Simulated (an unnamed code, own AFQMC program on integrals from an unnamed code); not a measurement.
# NiH2O+ (quartet): quantum Monte Carlo beside coupled cluster, def2-TZVP, part 2 of 2

unnamed code, Gaussian basis, and an in-house AFQMC program on its integrals; all values are calculated; def2-TZVP, frozen cores. The steps go on from the part before.

## Step 7: PBE0 (unrestricted)

File in.yaml:

```yaml
crystal:
  periodic: [false, false, false]
  atoms:
    - {symbol: Ni, position_ang: [0.000000, 0.000000, 0.518829]}
    - {symbol: O, position_ang: [0.000000, 0.000000, -1.627289]}
    - {symbol: H, position_ang: [0.000000, 0.779808, -2.190693]}
    - {symbol: H, position_ang: [0.000000, -0.779808, -2.190693]}
basis:
  gaussian: {orbitals: def2-TZVP}
total_charge: 1
magnetization: {spin_polarized: true, initial_magnetization: 3}
hamiltonian: {xc: {name: PBE0}}
output: {orbitals: {seedname: orbitals}}
```

Run with:

```console
$ dft run in.yaml --threads 1 --pin off --events-out ev --progress --plain --max-ram 8192MiB --backend cpu
```

What it wrote, cut to the lines that bear on the results:

```text
Functional definition: PBE0
  name "PBE0"
  cite "Adamo & Barone, J. Chem. Phys. 110, 6158 (1999) doi:10.1063/1.478522"
  cite "Perdew, Burke & Ernzerhof, Phys. Rev. Lett. 77, 3865 (1996) doi:10.1103/PhysRevLett.77.3865"
  parent pbe
[...]
777 factors; their error is unknown
[...]
mean field -43106.97532345 eV, -1584.1521241796 hartree, gradient 7.6e-6 eV, S^2 3.750972; 6 other end points of the search recorded, 0 dependent functions left out
reference -43106.97535672 eV, -1584.1521254022 hartree; 20, 17 occupied and 68, 71 virtual orbitals, 777 factors
Total energy: -43106.97535672 eV, -1584.1521254022 hartree
```

It took 34 s on 1 thread of AMD EPYC 7R13 (Zen 3), shared host; peak memory 1.8 GiB.

From the report: ⟨S²⟩ of the determinant 3.751 (pure quartet: 3.75).

## Step 8: B3LYP (unrestricted)

in.yaml: that of step 7 with these lines changed.

```diff
@@ -11,3 +11,2 @@
 magnetization: {spin_polarized: true, initial_magnetization: 3}
-hamiltonian: {xc: {name: PBE0}}
-output: {orbitals: {seedname: orbitals}}
+hamiltonian: {xc: {name: B3LYP}}
```

The command is unchanged.

What it wrote, cut to the lines that bear on the results:

```text
Functional definition: B3LYP
  name "B3LYP"
  cite "Stephens, Devlin, Chabalowski & Frisch, J. Phys. Chem. 98, 11623 (1994) doi:10.1021/j100096a001"
  cite "Becke, Phys. Rev. A 38, 3098 (1988) doi:10.1103/PhysRevA.38.3098"
  cite "Lee, Yang & Parr, Phys. Rev. B 37, 785 (1988) doi:10.1103/PhysRevB.37.785"
  cite "Vosko, Wilk & Nusair, Can. J. Phys. 58, 1200 (1980) doi:10.1139/p80-159"
[...]
751 factors; their error is unknown
[...]
mean field -43116.79822866 eV, -1584.5131092879 hartree, gradient 5.4e-6 eV, S^2 3.751002; 8 other end points of the search recorded, 0 dependent functions left out
reference -43116.79842923 eV, -1584.5131166585 hartree; 20, 17 occupied and 68, 71 virtual orbitals, 751 factors
Total energy: -43116.79842923 eV, -1584.5131166585 hartree
```

It took 49 s on 1 thread of AMD EPYC 7R13 (Zen 3), shared host; peak memory 1.8 GiB.

From the report: ⟨S²⟩ of the determinant 3.751 (pure quartet: 3.75).

## Step 9: wB97M-V (unrestricted)

in.yaml: that of step 8 with these lines changed.

```diff
@@ -11,2 +11,3 @@
 magnetization: {spin_polarized: true, initial_magnetization: 3}
-hamiltonian: {xc: {name: B3LYP}}
+hamiltonian: {xc: {name: wB97M-V}}
+output: {orbitals: {seedname: orbitals}}
```

The command is unchanged.

What it wrote, cut to the lines that bear on the results:

```text
Functional definition: wB97M-V
  name "wB97M-V"
  cite "Mardirossian & Head-Gordon, J. Chem. Phys. 144, 214110 (2016) doi:10.1063/1.4952647"
  cite "Becke, J. Chem. Phys. 107, 8554 (1997) doi:10.1063/1.475007"
  cite "Vydrov & Van Voorhis, J. Chem. Phys. 133, 244103 (2010) doi:10.1063/1.3521275"
  # Of w^i u^j: cxij and so on, Table III.
[...]
  gx(w, u) = 1 - cx + cx01*u + cx10*w
  gss(w, u) = css00 + css04*u^4 + css10*w + css20*w^2 + css43*w^4*u^3
  gos(w, u) = cos00 + cos10*w + (cos20 + cos21*u)*w^2 + (cos60 + cos61*u)*w^6
[...]
      + integral(e_c_pw_mod_opposite_spin*gos(b97_w_opposite, b97_u_opposite)) + vv10(b, c)
751 factors; their error is unknown
143 factors; integrals over basis functions are off by at most 4.5e-5 eV
[...]
mean field -43112.46036080 eV, -1584.3536955843 hartree, gradient 5.5e-6 eV, S^2 3.751733; 5 other end points of the search recorded, 0 dependent functions left out
reference -43112.46040185 eV, -1584.3536970927 hartree; 20, 17 occupied and 68, 71 virtual orbitals, 751 factors
Total energy: -43112.46040185 eV, -1584.3536970927 hartree
```

Run time: 4.1 min. Hardware: 1 thread of AMD EPYC 7R13 (Zen 3), shared host; peak memory 1.8 GiB.

From the report: ⟨S²⟩ of the determinant 3.752 (pure quartet: 3.75).

## Step 10: B2PLYP (unrestricted)

in.yaml: that of step 9 with these lines changed.

```diff
@@ -11,3 +11,3 @@
 magnetization: {spin_polarized: true, initial_magnetization: 3}
-hamiltonian: {xc: {name: wB97M-V}}
-output: {orbitals: {seedname: orbitals}}
+hamiltonian: {xc: {name: B2PLYP}}
+correlation: {electrons: outside_noble_gas}
```

The command is unchanged.

What it wrote, cut to the lines that bear on the results:

```text
Functional definition: B2PLYP
  name "B2PLYP"
  cite "Grimme, J. Chem. Phys. 124, 034108 (2006) doi:10.1063/1.2148954"
  cite "Becke, Phys. Rev. A 38, 3098 (1988) doi:10.1103/PhysRevA.38.3098"
  cite "Lee, Yang & Parr, Phys. Rev. B 37, 785 (1988) doi:10.1103/PhysRevB.37.785"
[...]
744 factors; integrals over basis functions are off by at most 1.5e-3 eV
[...]
mean field -43101.86284988 eV, -1583.9642442410 hartree, gradient 8.1e-11 eV, S^2 3.751583; 8 other end points of the search recorded, 0 dependent functions left out
10 core orbitals not correlated: weight in the atoms' cores, before any rotation towards them, 1.000 or more for the frozen orbitals, at most 0.000 for the correlated occupied ones
reference -43101.86297387 eV, -1583.9642487976 hartree; 10, 7 occupied and 68, 71 virtual orbitals, 744 factors
second order -15.60013751 eV of doubles, -0.00000000 eV of singles
Total energy: -43106.07501099 eV, -1584.1190383070 hartree
```

It took 82 s on 1 thread of AMD EPYC 7R13 (Zen 3), shared host; peak memory 1.8 GiB.

From the report: ⟨S²⟩ of the determinant 3.752 (pure quartet: 3.75).

## Step 11: Phaseless AFQMC, CISD trial on UHF

It reads the integrals that the CCSD(T) run on this determinant wrote.

Run with:

```console
$ afqmc ham --method phaseless --trial cisd --walkers 3400 --populations 20 --least-time 60 --time-step 0.005 --steps-per-block 50 --equilibration-blocks 40 --max-blocks 4000 --target-error 0.00024 --factor-cut 1e-05 --start spin_pure --seed 6045 --release-times 0.24,0.6,1.2,1.8,2.6 --release-step 0.04 --release-every 4 --taylor-order 6
```

What it wrote:

```text
orbitals 78  electrons 10 7  factors 617 of 744
reference energy -1582.69567154 Eh
CCSD correlation -0.48079607 Eh in 18 cycles, weight of the determinant in the CISD state 0.9044
energy of the start -1583.176473 Eh
 block  time / (1/Eh)  mean weight  energy / Eh
     1     0.250  0.9998  -1583.174996
     2     0.500  1.0003  -1583.181387
     3     0.750  1.0007  -1583.184479
     4     1.000  1.0003  -1583.185880
     5     1.250  1.0003  -1583.186959
     6     1.500  0.9998  -1583.188169
     7     1.750  1.0004  -1583.186852
     8     2.000  1.0000  -1583.187742
     9     2.250  0.9999  -1583.188097
    10     2.500  1.0003  -1583.188242
    13     3.250  1.0006  -1583.187524
    16     4.000  0.9994  -1583.187839
    19     4.750  0.9998  -1583.185863
    22     5.500  0.9995  -1583.188423
    25     6.250  1.0001  -1583.187917
    28     7.000  0.9994  -1583.188956
    31     7.750  0.9988  -1583.189889
    34     8.500  1.0005  -1583.187714
    37     9.250  1.0003  -1583.186818
    40    10.000  0.9999  -1583.188577
    43    10.750  1.0001  -1583.187440
    46    11.500  0.9995  -1583.187328
    49    12.250  0.9996  -1583.188806
    52    13.000  1.0001  -1583.189483
    55    13.750  0.9998  -1583.188271
    58    14.500  0.9995  -1583.186190
    61    15.250  0.9994  -1583.188775
    64    16.000  1.0001  -1583.189126
    67    16.750  0.9997  -1583.187599
    70    17.500  0.9994  -1583.188142
    73    18.250  0.9999  -1583.187388
    76    19.000  1.0012  -1583.188435
    79    19.750  1.0001  -1583.187795
    82    20.500  1.0001  -1583.189840
    85    21.250  0.9999  -1583.186341
    88    22.000  0.9999  -1583.187440
    91    22.750  1.0006  -1583.188865
    94    23.500  0.9999  -1583.187923
    97    24.250  0.9997  -1583.187590
   100    25.000  1.0008  -1583.189475
   103    25.750  0.9999  -1583.186511
   106    26.500  0.9999  -1583.188608
   109    27.250  1.0006  -1583.189190
   112    28.000  1.0003  -1583.188865
   115    28.750  0.9998  -1583.189405
   118    29.500  1.0003  -1583.188779
   121    30.250  1.0010  -1583.188069
   124    31.000  1.0000  -1583.188394
   127    31.750  1.0001  -1583.188137
   130    32.500  1.0003  -1583.188094
   133    33.250  0.9995  -1583.186792
   136    34.000  1.0003  -1583.188692
   139    34.750  1.0006  -1583.189000
error from the spread of 20 populations
released: time / (1/Eh)  energy / Eh  error  mean overlap
  0.24  -1583.188190  0.000150  0.9949
  0.60  -1583.188382  0.000190  0.9834
  1.20  -1583.188317  0.000215  0.9760
  1.80  -1583.188608  0.000359  0.9483
  2.60  -1583.188197  0.000528  0.9488
energy -1583.188313 +/- 0.000143 Eh
```

Energy -43080.7487 ± 0.0039 eV. Caveats: constraint bias not in the error.

## Step 12: AFQMC on the ladder

On the UHF determinant, counted from CCSD(T) (a yardstick, not exact):

```
                                                level  energy (eV)  from CCSD(T) (kcal/mol)  statistical error (kcal/mol)
                                                   HF  -43067.3432                  +308.80                                       
                                                  MP2  -43080.4505                    +6.54                                       
                                                 CCSD  -43080.4264                    +7.10                                       
                                              CCSD(T)  -43080.7340                     0.00                                       
Phaseless AFQMC, CISD trial, step 0.005, 3400 walkers  -43080.7487                    -0.34                          0.09
```

The functionals' totals stand on their own zeros and serve differences with other points: PBE -43106.300 eV; r2SCAN -43114.176 eV; PBE0 -43106.975 eV; B3LYP -43116.798 eV; wB97M-V -43112.460 eV; B2PLYP -43106.075 eV.

## Step 13: Summary of results

This closing draws on all 2 parts.

| quantity | value |
| --- | --- |
| Phaseless AFQMC, CISD trial on UHF from CCSD(T) | -0.34 ± 0.09 kcal/mol |

**Reading.** On UHF the phaseless walk with the CISD trial lies -0.34 kcal/mol from CCSD(T), 4 times its error bar. Error bars are statistical and leave out the constraint, the time step and what remains of the start.
